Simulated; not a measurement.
# SiNi2: field gradients as cell or settings change, part 2 of 4

More tests of how the quadrupolar parameters of SiNi2 respond to changes of cell, atoms or settings. The cell is a structure deposited in the COD. Its positions were relaxed in an earlier run. Planned: z stretched by -3 %, ions relaxed; z stretched by -2 %, ions relaxed; z stretched by -1 %, ions relaxed; z stretched by +1 %, ions relaxed.

DFT, PBE, plane-wave PAW, default files, scalar-relativistic. Earlier steps stand in the parts before.

**3. Z stretched by -2 %, ions relaxed**

Input file input.yaml:

```yaml
crystal:
  lattice:
    - [3.8050014457, 0.0, 0.0]
    - [-1.9025007228, 3.2952279134, 0.0]
    - [0.0, 0.0, 4.7922]
  atoms:
    - { symbol: Si, position: [0.3333333333, 0.6666666667, 0.75] }
    - { symbol: Si, position: [0.6666666667, 0.3333333333, 0.25] }
    - { symbol: Ni, position: [0.0, 0.0, 0.0], spin: 1.5 }
    - { symbol: Ni, position: [0.0, 0.0, 0.5], spin: 1.5 }
    - { symbol: Ni, position: [0.3333333333, 0.6666666667, 0.25], spin: 1.5 }
    - { symbol: Ni, position: [0.6666666667, 0.3333333333, 0.75], spin: 1.5 }
magnetization:
  spin_polarized: true
kpoints:
  mp_grid: { grid: [14, 14, 10] }
scf:
  occupations: { method: fermi_dirac, width: 0.05 }
hamiltonian:
  xc: pbe
  pseudopotentials: { kind: paw }
output:
  forces: true
  stress: true
  populations: true
  efg: { quadrupole_moments_barn: { Ni: 0.162 }, contact_densities: true }
relax:
  f_tol: 0.02
  max_steps: 60
```

Run with:

```
$ dft run input.yaml --threads 1 --pin off --max-ram 3072MiB --backend cpu --events-out ev --progress --plain --runs-dir out
```

Log:

```text
Warning: output.stress: scf.convergence.dr2_threshold = 1e-7 eV (the SCF's general default) is looser than the 6e-10 eV advised for a printed stress (1e-10 eV for each atom of the cell: 6). What an SCF threshold leaves in a stress goes as its square root, and in the free energy as the threshold itself, and one threshold admits the most on a small cell: of the crystals measured, under no hybrid functional and no lock of the moments, on runs that ended without the residual-converged pass, on stresses that held no estimate of that error, the worst erred by over 100 MPa in a component at 1e-7 eV an atom and by under 5 at 1e-10. Every solve of this run answers to scf.convergence.dr2_threshold, and the tensor of one is reported: a single SCF on the reported geometry and on this run's grids (its basis.xc_grid and basis.ecutrho_ratio typed), with scf.convergence.dr2_threshold at 6e-10 eV or tighter, prints it and tightens no other solve. Else set scf.convergence.dr2_threshold to 6e-10 eV or tighter. The threshold is an SCF's pass mark: one that does not reach it within its budget of iterations ends unconverged, or closes short of it on a stop that the run arms, and scf.convergence.dr2_threshold's page says what that costs each kind of run
Warning: RAYON_NUM_THREADS=1 ignored (pool sized by the plan → 1); use --threads N
Engine: dft, x86_64-unknown-linux-gnu
Pseudopotentials: kind: paw
Pseudopotential: Si, paw, valence charge 4, recommended cutoff 420 eV (normal), Si.paw
Pseudopotential: Ni, paw, valence charge 18, recommended cutoff 420 eV (normal), Ni.paw
Functional definition: PBE
  parameter kappa = 0.804
  parameter beta = 0.06672455060314922
  exchange = pbe_x(kappa = kappa, mu = beta*pi^2/3)
  correlation = pbe_c(beta = beta)
Crystal: 6 atoms, lattice volume = 60.086 Å³
Basis set: ecut = 420 eV, 1193 PW (Γ), exchange–correlation on 54×54×72 points (8 copies of the dense FFT grid, shifted against one another)
Bands: 52, of which v1, the nominal top of the filled ones, is band 40 counted from 1 (39 counted from 0)
Symmetry: 24 space group operations
Space group: P63/mmc (ITA 194), of the structure as read, at distance tolerance 3.9e-5 Å
Magnetic group: BNS 194.263 (UNI 1493), of the structure as read, at distance tolerance 3.9e-5 Å
k-points: 144 of 1960
Non-local potential: Si, projectors of the file, l = 0: 2, l = 1: 2, l = 2: 2
Non-local potential: Ni, projectors of the file, l = 0: 3, l = 1: 2, l = 2: 3, l = 3: 1
PAW form: soft (Blöchl's): semilocal exchange-correlation on the pseudo side does not see the compensation charge
PAW one-centre angular grid: Si, 110 points (default); XC on 64 Gauss nodes
PAW one-centre angular grid: Ni, 590 points (default); XC on 64 Gauss nodes
Initial density: superposition of atomic densities (chi_scale 0.1, normalization cell)
Starting moments: Σ|m| = 6 μB on 4 of 6 sites
Initial wavefunctions: pseudopotential atomic-orbital guess
Functional: x = pbe(κ = 0.804, μ = 0.2195149727645171), c = pbe(β = 0.06672455060314922)
SCF iter   1: F=—  HF=-24624.842885 eV  |F-HF|=—  |Δ(HF+E_count)|=         —  Δρ=1.15e-1 (↑1.15e-1 ↓4.02e-2)  dr2=4.37e0  dr2_m=2.51e0  M=2.837 μB ∫|m|=3.749 μB  β_m=0.30  ethr=3.10e-3  ⟨swp⟩=6.4  Hψ=54991  notcnv=0  defer=62
Mixer restart at iter 1: flushing history
preconditioner: auto → Kerker (q_TF=auto, 2.862 Å⁻¹)  [metal: Δε(μ)=0.006 eV  Ē_g=9.224 eV  σ=0.050 eV  W_gap=0.03  n_scr=22 (ndim 8)  ℏωp=33.2 eV  f_vac=0.000  D(μ)=2.85/eV (n_scr^D=22)]
spin=Collinear: Kerker preconditioning applied to the charge; magnetization (m = ρ↑ − ρ↓) channel mixes plain (no charge-response kernel on spin).
SCF iter   2: F=—  HF=-24624.409498 eV  |F-HF|=—  |Δ(HF+E_count)|=   4.33e-1  Δρ=8.29e-2 (↑5.42e-2 ↓8.29e-2)  dr2=6.16e-1  dr2_m=2.46e0  M=2.316 μB ∫|m|=3.087 μB  β_m=0.42  ethr=3.10e-3  ⟨swp⟩=2.4  Hψ=24603  notcnv=0  defer=1115
SCF iter   3: F=—  HF=-24628.419391 eV  |F-HF|=—  |Δ(HF+E_count)|=    4.01e0  Δρ=7.44e-2 (↑4.51e-2 ↓7.44e-2)  dr2=6.67e-1  dr2_m=1.90e0  M=1.833 μB ∫|m|=2.486 μB  β_m=0.24  ethr=7.69e-4  ⟨swp⟩=2.9  Hψ=24298  notcnv=0  defer=1115
SCF iter   4: F=—  HF=-24630.801058 eV  |F-HF|=—  |Δ(HF+E_count)|=    2.38e0  Δρ=5.75e-2 (↑3.88e-2 ↓5.75e-2)  dr2=4.15e-1  dr2_m=1.23e0  M=1.456 μB ∫|m|=1.962 μB  β_m=0.22  ethr=7.69e-4  ⟨swp⟩=2.7  Hψ=23201  notcnv=0  defer=1208
SCF iter   5: F=—  HF=-24632.097906 eV  |F-HF|=—  |Δ(HF+E_count)|=    1.30e0  Δρ=3.60e-2 (↑3.60e-2 ↓3.03e-2)  dr2=1.29e-1  dr2_m=5.66e-1  M=1.137 μB ∫|m|=1.462 μB  β_m=0.51  ethr=5.18e-4  ⟨swp⟩=2.9  Hψ=25238  notcnv=0  defer=1237
SCF iter   6: F=—  HF=-24632.810114 eV  |F-HF|=—  |Δ(HF+E_count)|=         —  Δρ=1.86e-2 (↑1.77e-2 ↓1.86e-2)  dr2=2.92e-1  dr2_m=5.29e-2  M=0.037 μB ∫|m|=0.085 μB  β_m=0.51  ethr=1.61e-4  ⟨swp⟩=3.1  Hψ=31757  notcnv=0  defer=1255
Mixer restart at iter 6: flushing history
SCF iter   7: F=—  HF=-24633.025464 eV  |F-HF|=—  |Δ(HF+E_count)|=   2.15e-1  Δρ=7.06e-3 (↑7.06e-3 ↓5.02e-3)  dr2=6.85e-3  dr2_m=1.80e-2  M=0.026 μB ∫|m|=0.055 μB  β_m=0.59  ethr=1.61e-4  ⟨swp⟩=3.0  Hψ=30424  notcnv=0  defer=1298
SCF iter   8: F=—  HF=-24633.089349 eV  |F-HF|=—  |Δ(HF+E_count)|=   6.39e-2  Δρ=1.03e-2 (↑1.03e-2 ↓9.88e-3)  dr2=1.51e-1  dr2_m=4.38e-3  M=0.016 μB ∫|m|=0.031 μB  β_m=0.59  ethr=8.56e-6  ⟨swp⟩=2.1  Hψ=29509  notcnv=0  defer=1307
SCF iter   9: F=—  HF=-24633.083418 eV  |F-HF|=—  |Δ(HF+E_count)|=   5.93e-3  Δρ=2.33e-3 (↑1.72e-3 ↓2.33e-3)  dr2=6.53e-3  dr2_m=2.66e-4  M=0.003 μB ∫|m|=0.005 μB  β_m=0.70  ethr=8.56e-6  ⟨swp⟩=2.5  Hψ=29197  notcnv=0  defer=1307
SCF iter  10: F=—  HF=-24633.087696 eV  |F-HF|=—  |Δ(HF+E_count)|=   4.28e-3  Δρ=2.71e-3 (↑2.36e-3 ↓2.71e-3)  dr2=7.89e-3  dr2_m=3.79e-5  M=0.002 μB ∫|m|=0.004 μB  β_m=0.56  ethr=8.16e-6  ⟨swp⟩=2.3  Hψ=26694  notcnv=0  defer=1305
SCF iter  11: F=—  HF=-24633.087153 eV  |F-HF|=—  |Δ(HF+E_count)|=   5.43e-4  Δρ=6.45e-4 (↑6.45e-4 ↓6.10e-4)  dr2=2.94e-4  dr2_m=8.07e-5  M=0.003 μB ∫|m|=0.005 μB  β_m=0.78  ethr=8.16e-6  ⟨swp⟩=2.0  Hψ=22999  notcnv=0  defer=1302
SCF iter  12: F=—  HF=-24633.087111 eV  |F-HF|=—  |Δ(HF+E_count)|=   4.16e-5  Δρ=1.71e-4 (↑1.36e-4 ↓1.71e-4)  dr2=2.74e-5  dr2_m=5.08e-6  M=0.001 μB ∫|m|=0.001 μB  β_m=0.89  ethr=3.67e-7  ⟨swp⟩=2.2  Hψ=21801  notcnv=0  defer=1302
SCF iter  13: F=—  HF=-24633.087134 eV  |F-HF|=—  |Δ(HF+E_count)|=   2.28e-5  Δρ=1.05e-4 (↑9.08e-5 ↓1.05e-4)  dr2=1.67e-5  dr2_m=2.37e-7  M=0.000 μB ∫|m|=0.000 μB  β_m=0.94  ethr=3.42e-8  ⟨swp⟩=1.4  Hψ=15910  notcnv=0  defer=1302
SCF iter  14: F=—  HF=-24633.087132 eV  |F-HF|=—  |Δ(HF+E_count)|=   1.78e-6  Δρ=1.33e-5 (↑9.28e-6 ↓1.33e-5)  dr2=2.21e-7  dr2_m=3.08e-9  M=0.000 μB ∫|m|=0.000 μB  β_m=0.97  ethr=2.08e-8  ⟨swp⟩=2.1  Hψ=17993  notcnv=0  defer=1302
SCF iter  15: F=—  HF=-24633.087132 eV  |F-HF|=—  |Δ(HF+E_count)|=   7.19e-8  Δρ=1.53e-5 (↑1.53e-5 ↓1.48e-5)  dr2=3.71e-7  dr2_m=3.42e-10  M=0.000 μB ∫|m|=0.000 μB  β_m=0.97  ethr=2.76e-10  ⟨swp⟩=2.0  Hψ=23057  notcnv=0  defer=1302
SCF iter  16: F=—  HF=-24633.087132 eV  |F-HF|=—  |Δ(HF+E_count)|=   1.62e-8  Δρ=3.86e-6 (↑3.86e-6 ↓3.24e-6)  dr2=1.81e-8  dr2_m=5.99e-11  M=0.000 μB ∫|m|=0.000 μB  β_m=0.81  ethr=2.76e-10  ⟨swp⟩=2.0  Hψ=19275  notcnv=0  defer=1302
SCF iter  17: F=-24633.087132 eV  HF=-24633.087132 eV  |F-HF|=1.14e-8  |Δ(HF+E_count)|=   3.67e-9  Δρ=2.70e-6 (↑2.53e-6 ↓2.70e-6)  dr2=1.16e-8  dr2_m=5.32e-12  M=0.000 μB ∫|m|=0.000 μB  ethr=2.26e-11  ⟨swp⟩=2.0  Hψ=45852  notcnv=0
WARN: the starting moments were not kept: the SCF closed with an absolute magnetisation of 2.9e-6 μB, where they sum to 6 μB in size (4 sites). That is at most 0.1 of that sum. Measured as dr2_m measures the in/out step, that magnetisation stands 6.2e-12 eV from none, at or under the dr2_threshold of 1.0e-7 eV: it is no larger than a step whose dr2_m would equal this threshold. The system may hold no moment; this SCF shows only that its start led to no more than that. To try another start: raise the starting moments (crystal.atoms[].spin, magnetization.per_species, magnetization.initial_magnetization, or on a non-collinear deck that types none of these the spinor_matrix: blocks that start its atoms; where the total moment is fixed, keep their sum and leave initial_magnetization as it is; typed ones take the place of any that the run laid by itself, positive ones on a crystal's lanthanoids without a Hubbard term where scf.initial_density.shell_occupations: [] is typed) or, if the notice of its spin-set hold's release reads "site moments contracting" or "site moments show no strong build", lengthen the hold (scf.mixing.spin_hold: { on: { confirm: 4 } }). Each may lead to a state that holds a moment. A second SCF, from the converged charge density, with the starting moments and any scf.initial_density.shell_occupations laid on it anew, would have followed, and was not run: the deck does not ask for one (magnetization.retry_lost_moments is false, the default). To let it run, set magnetization.retry_lost_moments: true and run the deck again, where that key's refused combinations let it; where memory then withholds it, that run's warning says so.
SCF 1 converged in 17 iterations: F = -24633.087132 eV  dr2 = 1.16e-8
relax step   1: F+E_penalty+E_count = -24633.08713212 eV  Δ(F+E_penalty+E_count) = +0.000e0 eV  max|allowed force component| = 1.264e-16 eV/Å  Δτ_max = 0.0000 Å  (17 SCF iters, accepted)
NSCF: frozen V_eff on 144 k-points
the band table was solved once a step of the walk had ended and its energy, with any forces and stress, was formed, with the checks that follow a solve (65472 applications of the Hamiltonian). They found nothing against the state; the energy, forces and stress were not computed again (output.eigenvalues in the input reference)
SCF converged after 17 iterations
Magnetization: 0.0000 μB (40.0000 up, 40.0000 down)
Absolute magnetization: 0.0000 μB (∫|ρ↑−ρ↓|, with the PAW one-centre terms)
Spin contamination: 0.0000 ħ² per cell (⟨S²⟩ above its minimum at these occupations)
Per-site moments (μB) at R_I (Å): [(5.1818696960467636e-9, 0.9061876761867482), (5.181869784139313e-9, 0.9061876761867482), (8.33573445334315e-7, 0.9883912499999999), (8.335734450647188e-7, 0.9883912499999999), (4.222801247469285e-7, 0.9061876761867482), (4.222801248050785e-7, 0.9061876761867482)]
Free energy (F): -24633.087132 eV
Harris-Foulkes:  -24633.087132 eV  (|F-HF|=1.14e-8)
Internal energy: -24633.060203 eV  (E = F + TS)
E sigma→0 (E₀):  -24633.073667 eV
Entropy (-TS):   -0.026929 eV (-4.488 meV/atom)
Fermi energy:    19.116316 eV
--- Per-component energies (eV) ---
  E_band       = -1011.334494
  E_kinetic    = 1240.819439
  E_local      = -15423.962193  (includes V_loc(G=0)·N_el)
  E_nonlocal   = 2597.014478
  E_hartree    = 6619.618104
  E_xc         = -461.371705
  E_vxc        = -546.951150  (∫ρ·V_xc dr)
  E_paw        = -7550.729726  (= ΣΔE_a)
  E_vpaw       = -2117.478340  (= ΣTr[D̂ρ^β])
  E_aug_tail   = 0.002045  (compensation charges beyond the density's cutoff)
  E_ewald      = -11654.450646
  E_smearing   = -0.026929  (= −TS)
  E_closure    = -0.000000  (closes the sum)
  Σ components = -24633.087132   (vs F -24633.087132, Δ=0.00e0)
--- Forces (eV/Å), atoms counted from 1 ---
  atom   1  Si     0.00000000     0.00000000     0.00000000
  atom   2  Si    -0.00000000    -0.00000000    -0.00000000
  atom   3  Ni    -0.00000000    -0.00000000     0.00000000
  atom   4  Ni    -0.00000000     0.00000000    -0.00000000
  atom   5  Ni     0.00000000    -0.00000000     0.00000000
  atom   6  Ni     0.00000000    -0.00000000    -0.00000000
  max |Σ_I F_I| component: 1.30e-16 eV/Å
--- Stress (GPa, compression-positive) ---
       24.025460      -0.000000       0.000000
       -0.000000      24.025460       0.000000
        0.000000       0.000000      24.742150
  P = ⅓ Tr σ = 24.2644 GPa (242.644 kbar)
--- PAW observables at the nuclei: V_zz in 10²¹ V/m², potentials from the cell's mean, atoms counted from 1 ---
  atom   1  Si V_zz =    +3.631111   η = 0.0000   by run symmetry: allowed
            electrostatic potential = -1370.047790 V   contact ρ = 12808.500319 e/Å³   contact ρ_s (e/Å³): all electrons +0.000000, valence +0.000000
  atom   2  Si V_zz =    +3.631111   η = 0.0000   by run symmetry: allowed
            electrostatic potential = -1370.047790 V   contact ρ = 12808.500319 e/Å³   contact ρ_s (e/Å³): all electrons +0.000000, valence +0.000000
  atom   3  Ni V_zz =    -2.035415   η = 0.0000   by run symmetry: allowed   C_q = -7.9730 MHz
            electrostatic potential = -3577.504273 V   contact ρ = 130401.028282 e/Å³   contact ρ_s (e/Å³): all electrons -0.000001, valence +0.000002
  atom   4  Ni V_zz =    -2.035415   η = 0.0000   by run symmetry: allowed   C_q = -7.9730 MHz
            electrostatic potential = -3577.504273 V   contact ρ = 130401.028282 e/Å³   contact ρ_s (e/Å³): all electrons -0.000001, valence +0.000002
  atom   5  Ni V_zz =    +1.568433   η = 0.0000   by run symmetry: allowed   C_q = +6.1438 MHz
            electrostatic potential = -3577.344830 V   contact ρ = 130409.201784 e/Å³   contact ρ_s (e/Å³): all electrons +0.000003, valence +0.000005
  atom   6  Ni V_zz =    +1.568433   η = 0.0000   by run symmetry: allowed   C_q = +6.1438 MHz
            electrostatic potential = -3577.344830 V   contact ρ = 130409.201784 e/Å³   contact ρ_s (e/Å³): all electrons +0.000003, valence +0.000005
--- Band table (eV; the first three rows and the last of 288) ---
  k-point 0 ↑: bands = ["-84.6162", "-84.6146", "-84.3650", "-84.3471", "-45.0895", "-45.0895", "-45.0829", "-45.0829", "-44.9671", "-44.9617", "-44.8861", "-44.7594", "-44.7594", "-44.7511", "-44.7511", "-44.7058", "5.7556", "10.5607", "12.1389", "13.4946", "13.4946", "14.7747", "14.7747", "14.7779", "14.8937", "14.8937", "15.4741", "15.4741", "16.8770", "16.8770", "17.0025", "17.5836", "17.5836", "17.6295", "17.6295", "17.7235", "18.4242", "18.4242", "19.3087", "21.8653", "21.8653", "22.0775", "22.1229", "22.1229", "22.5195", "23.6308", "23.6308", "25.2240", "27.6716", "27.6716", "28.8029", "28.8029"]
  k-point 1 ↑: bands = ["-84.6161", "-84.6147", "-84.3645", "-84.3475", "-45.0894", "-45.0894", "-45.0830", "-45.0830", "-44.9671", "-44.9619", "-44.8816", "-44.7592", "-44.7592", "-44.7513", "-44.7513", "-44.7102", "5.8209", "10.1891", "12.4556", "13.5079", "13.5079", "14.6068", "14.6068", "14.7941", "15.0459", "15.0459", "15.4737", "15.4737", "16.9190", "16.9190", "16.9802", "17.5846", "17.5846", "17.6239", "17.6239", "17.7559", "18.3899", "18.3899", "19.4143", "21.9331", "21.9331", "22.0710", "22.1388", "22.1388", "22.4191", "23.5497", "23.5497", "25.3328", "26.9862", "26.9862", "29.2200", "29.2200"]
  k-point 2 ↑: bands = ["-84.6160", "-84.6148", "-84.3633", "-84.3488", "-45.0889", "-45.0889", "-45.0835", "-45.0835", "-44.9670", "-44.9624", "-44.8686", "-44.7586", "-44.7586", "-44.7519", "-44.7519", "-44.7230", "6.0159", "9.4734", "13.0180", "13.5483", "13.5483", "14.3913", "14.3913", "14.8239", "15.2142", "15.2142", "15.4738", "15.4738", "16.9303", "17.0378", "17.0378", "17.5877", "17.5877", "17.6093", "17.6093", "17.7608", "18.2902", "18.2902", "19.8069", "22.0648", "22.1345", "22.1345", "22.1875", "22.1875", "22.1916", "23.3444", "23.3444", "25.5541", "26.0143", "26.0143", "28.8186", "29.3114"]
  k-point 143 ↓: bands = ["-84.6149", "-84.6149", "-84.3565", "-84.3565", "-45.0906", "-45.0906", "-45.0871", "-45.0871", "-44.9692", "-44.9692", "-44.7923", "-44.7923", "-44.7604", "-44.7604", "-44.7459", "-44.7459", "9.8448", "9.8448", "11.8357", "11.8357", "12.8652", "12.8652", "14.8212", "14.8212", "15.6116", "15.6116", "15.9204", "15.9204", "16.3030", "16.3030", "16.6225", "16.6225", "17.2436", "17.2436", "17.6008", "17.6008", "17.6308", "17.6308", "17.9422", "17.9422", "18.9215", "18.9215", "24.8997", "24.8997", "25.7161", "25.7161", "27.0895", "27.0895", "28.1128", "28.1128", "28.5551", "28.5551"]
--- Relaxed structure (1 steps of the walk, 1 accepted, 0 SCFs on fresh bases) ---
  F+E_penalty+E_count = -24633.08713212 eV   max|allowed force component| = 1.264e-16 eV/Å
  atoms:
    - { symbol: Si, position: [0.33333333333333337, 0.6666666666666666, 0.7500000000000001] }
    - { symbol: Si, position: [0.6666666666666666, 0.3333333333333333, 0.25000000000000006] }
    - { symbol: Ni, position: [0.0, 0.0, 0.0] }
    - { symbol: Ni, position: [0.0, 0.0, 0.5000000000000001] }
    - { symbol: Ni, position: [0.33333333333333337, 0.6666666666666666, 0.25000000000000006] }
    - { symbol: Ni, position: [0.6666666666666666, 0.3333333333333333, 0.7500000000000001] }
--- Löwdin populations: 6 sites ---
  site symbol       q [e]    m [muB]
     0     Si      4.4065     0.0000
     1     Si      4.4065     0.0000
     2     Ni     17.5556     0.0000
     3     Ni     17.5556     0.0000
     4     Ni     17.5921     0.0000
     5     Ni     17.5921     0.0000
  spilling = 0.011146 (of n_electrons = 80.000000)
```

It took 62 s on 1 thread of Intel Xeon 6975P-C (Granite Rapids), shared host; peak memory 1.1 GiB.

No atom moved: the forces were under the tolerance from the start.

State: no gap over 0.1 eV on the mesh, largest force 0.000 eV/Å, pressure 24.3 GPa.

Against step 2 (V_zz in 10²¹ V/m²):

```csv
site,atoms,"V_zz, step 2","V_zz, step 3","η, step 2","η, step 3"
Si,"1, 2",3.39,3.63,0.00,0.00
Ni3,"3, 4",-2.37,-2.04,0.00,0.00
Ni5,"5, 6",1.67,1.57,0.00,0.00
```

The sizes of the gradients above 0.15 moved by 7 % in the median, 14 % at the site that moves most (small gradients counted from 0.15; Ni3, -2.37 to -2.04).

[end of part 2 of 4]
